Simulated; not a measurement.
**ZrNH2+ (triplet): one geometry, many settings**

What do other methods and options give for ZrNH2+ (triplet) at this geometry, and how long do they take?

Method: the settings change from run to run; program: unnamed code, Gaussian basis.

22 further runs of the same task are left out: 5 for a known fault of the program, 4 that didn't finish, 13 set aside as unsound or not needed. Runs told in other sessions of the task aren't counted.

### Step 1. What is computed

The geometry is a PBE0/def2-TZVP stationary point (not a proven minimum) of the parent state, kept for this charge and spin. No spin-orbit coupling is included. Elements past krypton take def2 core potentials.

4 atoms, charge 1, spin multiplicity 3.

Atoms are counted from 1 here; the program's logs count them from 0.

Bond lengths: Zr1–N2 1.979 Å, N2–H3 1.014 Å, N2–H4 1.014 Å. Angles: Zr1–N2–H3 125.0°, Zr1–N2–H4 125.0°, H3–N2–H4 110.1°.

Coordinates:

```xyz
4
charge 1, multiplicity 3
Zr   -0.0004    0.0000    0.3066
N     0.0040    0.0000   -1.6725
H    -0.0115    0.8307   -2.2533
H    -0.0115   -0.8307   -2.2533
```

### Step 2. HF (ROHF)/def2-mTZVP

in.yaml

```yaml
crystal:
  periodic: [false, false, false]
  atoms:
    - {symbol: Zr, position_ang: [-0.000357, 0.000000, 0.306596]}
    - {symbol: N, position_ang: [0.003977, -0.000001, -1.672521]}
    - {symbol: H, position_ang: [-0.011471, 0.830703, -2.253332]}
    - {symbol: H, position_ang: [-0.011471, -0.830705, -2.253331]}
basis:
  gaussian: {orbitals: def2-mTZVP}
total_charge: 1
magnetization: {spin_polarized: false, initial_magnetization: 2}
hamiltonian: {xc: hf}
accuracy: high
output: {orbitals: {seedname: orbitals}}
```

Launch:

```
$ dft run in.yaml --threads 1 --pin off --events-out ev --progress --plain --max-ram 2393MiB
```

Output:

```text
Functional definition: HF
  name "HF"
  cite "Fock, Z. Phys. 61, 126 (1930) doi:10.1007/BF01340294"
  parent pbe
  exchange = exact_x
  correlation = 0
1195 factors; integrals over basis functions are off by at most 3.8e-9 eV
mean field evaluation 1: about -2758.6554 eV, gradient 7.6e1 eV
mean field evaluation 2: about -2758.7166 eV, gradient 7.6e1 eV
mean field evaluation 4: about -2771.4110 eV, gradient 1.8e1 eV
mean field evaluation 8: about -2772.5102 eV, gradient 7.8e-1 eV
mean field evaluation 16: about -2772.5158 eV, gradient 1.0e-1 eV
mean field evaluation 32: about -2773.2212 eV, gradient 1.9e-8 eV
mean field evaluation 64: about -2772.7643 eV, gradient 6.0e-2 eV
mean field evaluation 96: about -2773.2122 eV, gradient 3.8e-2 eV
mean field evaluation 128: about -2773.1830 eV, gradient 6.5e-1 eV
mean field evaluation 160: about -2773.1871 eV, gradient 7.0e-1 eV
mean field evaluation 192: about -2772.5783 eV, gradient 8.3e-1 eV
mean field evaluation 224: about -2772.5827 eV, gradient 1.0e0 eV
mean field evaluation 256: about -2763.4147 eV, gradient 4.3e1 eV
mean field evaluation 288: about -2768.5939 eV, gradient 3.0e0 eV
mean field evaluation 320: about -2768.8104 eV, gradient 1.3e0 eV
mean field evaluation 352: about -2772.5892 eV, gradient 1.3e0 eV
mean field evaluation 384: about -2772.6753 eV, gradient 1.2e0 eV
mean field evaluation 416: about -2769.6588 eV, gradient 1.4e1 eV
mean field -2773.22118033 eV, -101.9139986201 hartree, gradient 1.9e-8 eV, S^2 2.000000; 9 other end points of the search recorded, 0 dependent functions left out
reference -2773.22118033 eV, -101.9139986201 hartree; 11, 9 occupied and 47, 49 virtual orbitals, 1195 factors
Total energy: -2773.22118033 eV, -101.9139986201 hartree
```

Run time: 4.8 s. Hardware: 1 thread of Arm Neoverse V1, shared host.

### Step 3. CCSD on ROHF/def2-SVP

Edit in.yaml of step 2 so:

```diff
@@ -8,7 +8,8 @@
 basis:
-  gaussian: {orbitals: def2-mTZVP}
+  gaussian: {orbitals: def2-SVP}
 total_charge: 1
 magnetization: {spin_polarized: false, initial_magnetization: 2}
-hamiltonian: {xc: hf}
+correlation: {method: ccsd, electrons: outside_noble_gas}
 accuracy: high
-output: {orbitals: {seedname: orbitals}}
+scf: {lower_state_search: off}
+output: {forces: true}
```

The command is unchanged.

Output:

```text
Functional definition: HF
  name "HF"
  cite "Fock, Z. Phys. 61, 126 (1930) doi:10.1007/BF01340294"
  parent pbe
  exchange = exact_x
  correlation = 0
these checks for a lower state are left out or cut short: starts, cluster_reference, orbital_swaps, neighbouring_geometries, increment
1201 factors; integrals over basis functions are off by at most 3.2e-9 eV
mean field evaluation 1: about -2758.4285 eV, gradient 7.0e1 eV
mean field evaluation 2: about -2758.5387 eV, gradient 7.0e1 eV
mean field evaluation 4: about -2769.8557 eV, gradient 1.7e1 eV
mean field evaluation 8: about -2770.8127 eV, gradient 6.3e-1 eV
mean field evaluation 16: about -2770.8132 eV, gradient 1.5e-1 eV
mean field evaluation 32: about -2771.5252 eV, gradient 3.0e-8 eV
mean field -2771.52520162 eV, -101.8516725524 hartree, gradient 3.0e-8 eV, S^2 2.000000; 0 other end points of the search recorded, 0 dependent functions left out
5 core orbitals not correlated: weight in the atoms' cores, before any rotation towards them, 0.985 or more for the frozen orbitals, at most 0.010 for the correlated occupied ones
reference -2771.52520162 eV, -101.8516725524 hartree; 6, 4 occupied and 44, 46 virtual orbitals, 1201 factors
second order -5.87515289 eV of doubles, -0.00793085 eV of singles
cycle   1  -5.93840884 eV  change   -5.5e-2 eV  update   8.9e-2
cycle   2  -6.12800118 eV  change   -1.9e-1 eV  update   3.3e-2
cycle   3  -6.21205293 eV  change   -8.4e-2 eV  update   2.2e-2
cycle   4  -6.21194447 eV  change    1.1e-4 eV  update   7.5e-3
cycle   5  -6.21003848 eV  change    1.9e-3 eV  update   3.6e-3
cycle   6  -6.21095520 eV  change   -9.2e-4 eV  update   1.6e-3
cycle   7  -6.21114876 eV  change   -1.9e-4 eV  update   1.1e-3
cycle   8  -6.21144489 eV  change   -3.0e-4 eV  update   8.5e-4
cycle   9  -6.21155561 eV  change   -1.1e-4 eV  update   6.8e-4
cycle  10  -6.21133267 eV  change    2.2e-4 eV  update   5.0e-4
cycle  11  -6.21156084 eV  change   -2.3e-4 eV  update   3.4e-4
cycle  12  -6.21156324 eV  change   -2.4e-6 eV  update   2.2e-4
cycle  13  -6.21161527 eV  change   -5.2e-5 eV  update   1.4e-4
cycle  14  -6.21157484 eV  change    4.0e-5 eV  update   9.6e-5
cycle  15  -6.21153100 eV  change    4.4e-5 eV  update   5.6e-5
cycle  16  -6.21153403 eV  change   -3.0e-6 eV  update   2.6e-5
cycle  17  -6.21154922 eV  change   -1.5e-5 eV  update   1.1e-5
cycle  18  -6.21154964 eV  change   -4.2e-7 eV  update   4.7e-6
cycle  19  -6.21154872 eV  change    9.2e-7 eV  update   2.5e-6
cycle  20  -6.21154860 eV  change    1.2e-7 eV  update   1.2e-6
cycle  21  -6.21154819 eV  change    4.1e-7 eV  update   7.8e-7
cycle  22  -6.21154814 eV  change    5.7e-8 eV  update   6.2e-7
cycle  23  -6.21154838 eV  change   -2.4e-7 eV  update   4.9e-7
cycle  24  -6.21154828 eV  change    9.1e-8 eV  update   4.1e-7
cycle  25  -6.21154836 eV  change   -7.3e-8 eV  update   3.3e-7
cycle  26  -6.21154831 eV  change    4.4e-8 eV  update   2.1e-7
cycle  27  -6.21154830 eV  change    1.1e-8 eV  update   1.1e-7
cycle  28  -6.21154827 eV  change    3.6e-8 eV  update   6.3e-8
cycle  29  -6.21154827 eV  change   -3.0e-9 eV  update   4.4e-8
cycle  30  -6.21154826 eV  change    6.2e-9 eV  update   3.4e-8
cycle  31  -6.21154832 eV  change   -5.4e-8 eV  update   7.6e-8
cycle  32  -6.21154829 eV  change    2.5e-8 eV  update   3.9e-8
cycle  33  -6.21154831 eV  change   -1.8e-8 eV  update   2.9e-8
cycle  34  -6.21154831 eV  change   -1.1e-9 eV  update   2.5e-8
cycle  35  -6.21154831 eV  change    2.3e-9 eV  update   1.9e-8
cycle  36  -6.21154831 eV  change    2.7e-9 eV  update   1.3e-8
cycle  37  -6.21154830 eV  change    3.2e-9 eV  update   8.7e-9
cycle  38  -6.21154830 eV  change  -3.8e-11 eV  update   5.4e-9
cycle  39  -6.21154830 eV  change  -2.5e-10 eV  update   3.0e-9
cycle  40  -6.21154830 eV  change  -5.7e-10 eV  update   1.8e-9
cycle  41  -6.21154830 eV  change   1.5e-10 eV  update   1.0e-9
the calculation of the forces begins
Total energy: -2777.73674993 eV, -102.0799427422 hartree
Atom 0 at    -0.000357     0.000000     0.306596 Å, force     0.012638    -0.000000    -0.400816 eV/Å
Atom 1 at     0.003977    -0.000001    -1.672521 Å, force    -0.034425     0.000000     1.088370 eV/Å
Atom 2 at    -0.011471     0.830703    -2.253332 Å, force     0.010893     0.349302    -0.343777 eV/Å
Atom 3 at    -0.011471    -0.830705    -2.253331 Å, force     0.010893    -0.349302    -0.343777 eV/Å
Dipole moment:    -0.009607     0.000000     0.431589 e Å
Checks for a lower state left out: starts, cluster_reference, orbital_swaps, neighbouring_geometries, increment
```

Wall time 20 s (1 thread of Arm Neoverse V1, shared host); peak memory 0.35 GiB.

From the report: correlation -6.2115 eV; T1 0.028; largest double amplitude 0.07.

### Step 4. CCSD on UHF/def2-SVP

Edit in.yaml of step 3 so:

```diff
@@ -10,6 +10,4 @@
 total_charge: 1
-magnetization: {spin_polarized: false, initial_magnetization: 2}
+magnetization: {spin_polarized: true, initial_magnetization: 2}
 correlation: {method: ccsd, electrons: outside_noble_gas}
 accuracy: high
-scf: {lower_state_search: off}
-output: {forces: true}
```

Same command.

Output:

```text
Functional definition: HF
  name "HF"
  cite "Fock, Z. Phys. 61, 126 (1930) doi:10.1007/BF01340294"
  parent pbe
  exchange = exact_x
  correlation = 0
1201 factors; integrals over basis functions are off by at most 3.2e-9 eV
mean field evaluation 1: about -2758.0531 eV, gradient 5.2e1 eV
mean field evaluation 2: about -2758.1636 eV, gradient 5.1e1 eV
mean field evaluation 4: about -2770.5551 eV, gradient 4.9e0 eV
mean field evaluation 8: about -2770.8889 eV, gradient 4.0e-1 eV
mean field evaluation 16: about -2770.9084 eV, gradient 1.5e-1 eV
mean field evaluation 32: about -2766.3384 eV, gradient 2.1e1 eV
mean field evaluation 64: about -2770.9520 eV, gradient 7.0e-1 eV
mean field evaluation 96: about -2771.0146 eV, gradient 1.3e0 eV
mean field evaluation 128: about -2766.6517 eV, gradient 1.2e1 eV
mean field evaluation 160: about -2770.0971 eV, gradient 5.2e0 eV
mean field evaluation 192: about -2771.6247 eV, gradient 3.0e-8 eV
mean field evaluation 224: about -2771.6099 eV, gradient 3.6e-3 eV
mean field evaluation 256: about -2771.6250 eV, gradient 3.8e-3 eV
mean field evaluation 288: about -2771.2016 eV, gradient 6.3e-5 eV
mean field evaluation 320: about -2764.5950 eV, gradient 2.7e1 eV
mean field evaluation 352: about -2767.4086 eV, gradient 2.2e0 eV
mean field evaluation 384: about -2765.1702 eV, gradient 2.0e1 eV
mean field evaluation 416: about -2771.1919 eV, gradient 3.5e-1 eV
mean field evaluation 448: about -2770.8778 eV, gradient 1.1e0 eV
mean field evaluation 480: about -2770.7056 eV, gradient 2.0e0 eV
mean field evaluation 512: about -2769.0104 eV, gradient 3.2e-2 eV
mean field evaluation 544: about -2769.7810 eV, gradient 4.0e-1 eV
mean field evaluation 576: about -2771.1534 eV, gradient 7.3e-3 eV
mean field evaluation 608: about -2770.4985 eV, gradient 1.8e-3 eV
mean field evaluation 640: about -2770.4981 eV, gradient 1.7e-1 eV
mean field evaluation 672: about -2769.2634 eV, gradient 3.4e-2 eV
mean field evaluation 704: about -2770.3394 eV, gradient 2.8e-1 eV
mean field evaluation 736: about -2765.7145 eV, gradient 9.9e0 eV
mean field evaluation 768: about -2767.8579 eV, gradient 1.5e0 eV
mean field evaluation 800: about -2764.4690 eV, gradient 2.6e1 eV
mean field evaluation 832: about -2769.0103 eV, gradient 6.3e-3 eV
mean field evaluation 864: about -2769.2914 eV, gradient 9.2e-2 eV
mean field evaluation 896: about -2768.1371 eV, gradient 4.2e-2 eV
mean field evaluation 928: about -2768.1379 eV, gradient 8.2e-3 eV
mean field evaluation 960: about -2768.1387 eV, gradient 1.7e-2 eV
mean field evaluation 992: about -2768.4333 eV, gradient 1.5e-3 eV
mean field evaluation 1024: about -2770.5743 eV, gradient 3.0e0 eV
mean field evaluation 1056: about -2768.0436 eV, gradient 1.2e-2 eV
mean field evaluation 1088: about -2768.2662 eV, gradient 8.9e-3 eV
mean field evaluation 1120: about -2767.7485 eV, gradient 8.9e-4 eV
mean field evaluation 1152: about -2768.0657 eV, gradient 5.8e-1 eV
mean field evaluation 1184: about -2768.1578 eV, gradient 4.0e-2 eV
mean field evaluation 1216: about -2768.4527 eV, gradient 4.2e-2 eV
mean field evaluation 1248: about -2768.1139 eV, gradient 5.2e-1 eV
mean field evaluation 1280: about -2767.7519 eV, gradient 1.9e-2 eV
mean field evaluation 1312: about -2768.0433 eV, gradient 1.8e-1 eV
mean field evaluation 1344: about -2768.2017 eV, gradient 5.8e-1 eV
mean field evaluation 1376: about -2767.4687 eV, gradient 8.7e-1 eV
mean field evaluation 1408: about -2771.6224 eV, gradient 1.2e-1 eV
mean field evaluation 1440: about -2771.6099 eV, gradient 2.6e-3 eV
mean field evaluation 1472: about -2771.1399 eV, gradient 8.6e-1 eV
mean field evaluation 1504: about -2770.9521 eV, gradient 2.8e-3 eV
mean field evaluation 1536: about -2769.2899 eV, gradient 1.3e-3 eV
mean field evaluation 1568: about -2769.0100 eV, gradient 6.0e-2 eV
mean field evaluation 1600: about -2770.3417 eV, gradient 1.6e-2 eV
mean field evaluation 1632: about -2770.4978 eV, gradient 3.1e-1 eV
mean field evaluation 1664: about -2770.4985 eV, gradient 5.9e-4 eV
mean field evaluation 1696: about -2769.5002 eV, gradient 3.3e-2 eV
mean field evaluation 1728: about -2768.8444 eV, gradient 7.9e0 eV
mean field evaluation 1760: about -2768.9802 eV, gradient 2.1e0 eV
mean field evaluation 1792: about -2768.5136 eV, gradient 5.6e-1 eV
mean field evaluation 1824: about -2769.2848 eV, gradient 5.7e0 eV
mean field evaluation 1856: about -2771.6247 eV, gradient 3.0e-3 eV
mean field evaluation 1888: about -2770.9521 eV, gradient 4.4e-2 eV
mean field evaluation 1920: about -2769.0103 eV, gradient 5.0e-3 eV
mean field evaluation 1952: about -2770.8883 eV, gradient 2.1e-4 eV
mean field evaluation 1984: about -2771.2015 eV, gradient 2.5e-3 eV
mean field evaluation 2016: about -2770.3417 eV, gradient 1.1e-3 eV
mean field evaluation 2048: about -2769.7861 eV, gradient 1.4e-3 eV
mean field evaluation 2080: about -2770.1580 eV, gradient 6.1e-1 eV
mean field evaluation 2112: about -2766.8871 eV, gradient 1.1e1 eV
mean field evaluation 2144: about -2768.4900 eV, gradient 2.9e-1 eV
mean field -2771.62470675 eV, -101.8553292982 hartree, gradient 6.8e-8 eV, S^2 2.017469; 43 other end points of the search recorded, 0 dependent functions left out
determinant -2771.62470675 eV, -101.8553292982 hartree, with singles and doubles -2777.80229443 eV, -102.0823514583 hartree
determinant -2771.60991744 eV, -101.8547858011 hartree, with singles and doubles -2777.78673204 eV, -102.0817795511 hartree
determinant -2771.20158077 eV, -101.8397797053 hartree, with singles and doubles -2777.30851320 eV, -102.0642053328 hartree
determinant -2771.15340944 eV, -101.8380094416 hartree, with singles and doubles -2777.29409251 eV, -102.0636753821 hartree
determinant -2770.95210609 eV, -101.8306116801 hartree, with singles and doubles -2777.13288870 eV, -102.0577512515 hartree
determinant -2770.88832183 eV, -101.8282676518 hartree, with singles and doubles -2777.18895841 eV, -102.0598117754 hartree
determinant -2770.49848864 eV, -101.8139415463 hartree, with singles and doubles -2776.48868134 eV, -102.0340770677 hartree
determinant -2770.34170670 eV, -101.8081799163 hartree, with singles and doubles -2776.35558700 eV, -102.0291859407 hartree
determinant -2769.78606544 eV, -101.7877604763 hartree, with singles and doubles -2775.87812649 eV, -102.0116395908 hartree
determinant -2769.52011345 eV, -101.7779869212 hartree, with singles and doubles -2775.53194761 eV, -101.9989177514 hartree
determinant -2769.50004448 eV, -101.7772493999 hartree, with singles and doubles -2775.50059375 eV, -101.9977655183 hartree
determinant -2769.28987815 eV, -101.7695259299 hartree, with singles and doubles -2774.34760536 eV, -101.9553939766 hartree
determinant -2769.26336549 eV, -101.7685516077 hartree, with singles and doubles -2774.33567290 eV, -101.9549554667 hartree
determinant -2769.01022509 eV, -101.7592488695 hartree, with singles and doubles -2774.12279372 eV, -101.9471323011 hartree
determinant -2768.94883862 eV, -101.7569929584 hartree, with singles and doubles -2775.08199729 eV, -101.9823823821 hartree
determinant -2768.61659367 eV, -101.7447831818 hartree, with singles and doubles -2773.95641144 eV, -101.9410178651 hartree
determinant -2768.56828040 eV, -101.7430077016 hartree, with singles and doubles -2773.96381548 eV, -101.9412899587 hartree
determinant -2768.49850853 eV, -101.7404436328 hartree, with singles and doubles -2774.68477934 eV, -101.9677848919 hartree
determinant -2768.45282878 eV, -101.7387649330 hartree, with singles and doubles -2773.88555475 eV, -101.9384139298 hartree
determinant -2768.43330148 eV, -101.7380473178 hartree, with singles and doubles -2773.84166496 eV, -101.9368010100 hartree
determinant -2768.27040245 eV, -101.7320608891 hartree, with singles and doubles -2773.91871200 eV, -101.9396324363 hartree
determinant -2768.26620227 eV, -101.7319065351 hartree, with singles and doubles -2773.90333467 eV, -101.9390673301 hartree
determinant -2768.15805818 eV, -101.7279323131 hartree, with singles and doubles -2773.76660205 eV, -101.9340424986 hartree
determinant -2768.13879022 eV, -101.7272242286 hartree, with singles and doubles -2773.61604619 eV, -101.9285096731 hartree
determinant -2768.13793819 eV, -101.7271929172 hartree, with singles and doubles -2773.49251243 eV, -101.9239698909 hartree
determinant -2771.62470675 eV, -101.8553292982 hartree, with singles and doubles -2777.80404017 eV, -102.0824156129 hartree
determinant -2771.60991744 eV, -101.8547858011 hartree, with singles and doubles -2777.78806077 eV, -102.0818283810 hartree
determinant -2771.20158077 eV, -101.8397797053 hartree, with singles and doubles -2777.31346125 eV, -102.0643871703 hartree
determinant -2771.15340944 eV, -101.8380094416 hartree, with singles and doubles -2777.30210618 eV, -102.0639698790 hartree
5 core orbitals not correlated: weight in the atoms' cores, before any rotation towards them, 0.985 or more for the frozen orbitals, at most 0.011 for the correlated occupied ones
reference -2771.62470675 eV, -101.8553292982 hartree; 6, 4 occupied and 44, 46 virtual orbitals, 1201 factors
second order -5.85475545 eV of doubles, -0.00000000 eV of singles
cycle   1  -6.17933451 eV  change   -1.1e-6 eV  update   2.1e-6
cycle   2  -6.17933521 eV  change   -7.0e-7 eV  update   1.3e-6
cycle   3  -6.17933528 eV  change   -7.4e-8 eV  update   9.1e-7
cycle   4  -6.17933439 eV  change    8.9e-7 eV  update   4.5e-7
cycle   5  -6.17933420 eV  change    1.9e-7 eV  update   3.3e-7
cycle   6  -6.17933436 eV  change   -1.6e-7 eV  update   2.5e-7
cycle   7  -6.17933443 eV  change   -6.6e-8 eV  update   1.7e-7
cycle   8  -6.17933447 eV  change   -4.2e-8 eV  update   1.3e-7
cycle   9  -6.17933442 eV  change    5.0e-8 eV  update   1.1e-7
cycle  10  -6.17933437 eV  change    4.3e-8 eV  update   8.5e-8
cycle  11  -6.17933433 eV  change    4.5e-8 eV  update   6.3e-8
cycle  12  -6.17933434 eV  change   -1.5e-8 eV  update   4.4e-8
cycle  13  -6.17933435 eV  change   -8.9e-9 eV  update   2.9e-8
cycle  14  -6.17933407 eV  change    2.8e-7 eV  update   7.8e-8
cycle  15  -6.17933409 eV  change   -1.9e-8 eV  update   3.2e-8
cycle  16  -6.17933406 eV  change    2.7e-8 eV  update   1.8e-8
cycle  17  -6.17933406 eV  change    5.4e-9 eV  update   1.2e-8
cycle  18  -6.17933405 eV  change    2.8e-9 eV  update   6.7e-9
cycle  19  -6.17933405 eV  change   -1.8e-9 eV  update   4.8e-9
cycle  20  -6.17933405 eV  change  -7.7e-11 eV  update   3.9e-9
cycle  21  -6.17933406 eV  change   -1.4e-9 eV  update   3.1e-9
cycle  22  -6.17933406 eV  change   3.8e-10 eV  update   2.0e-9
cycle  23  -6.17933406 eV  change  -1.6e-10 eV  update   1.1e-9
Total energy: -2777.80404080 eV, -102.0824156363 hartree
```

It took 62 s on 1 thread of Arm Neoverse V1, shared host; peak memory 0.26 GiB.

From the report: ⟨S²⟩ of the determinant 2.017 (pure triplet: 2.00); correlation -6.1793 eV; T1 0.026; largest double amplitude 0.07.

### Step 5. All runs side by side

```
                level         correlated  functions  energy (eV)   time
 HF (ROHF)/def2-mTZVP                            58   -2773.2212  4.8 s
CCSD on ROHF/def2-SVP  outside noble gas         55   -2777.7367   20 s
 CCSD on UHF/def2-SVP  outside noble gas         55   -2777.8040   62 s
```

### Step 6. What came out

| quantity | value |
| --- | --- |
| runs | 3 |
| quickest | HF (ROHF)/def2-mTZVP, 4.8 s |
| slowest | CCSD on UHF/def2-SVP, 62 s |

In words: Total energies in different bases, with other cores or another treatment of relativity can't be set against each other. CCSD on UHF/def2-SVP took 13 times as long as HF (ROHF)/def2-mTZVP; the jobs differ in more than the method.
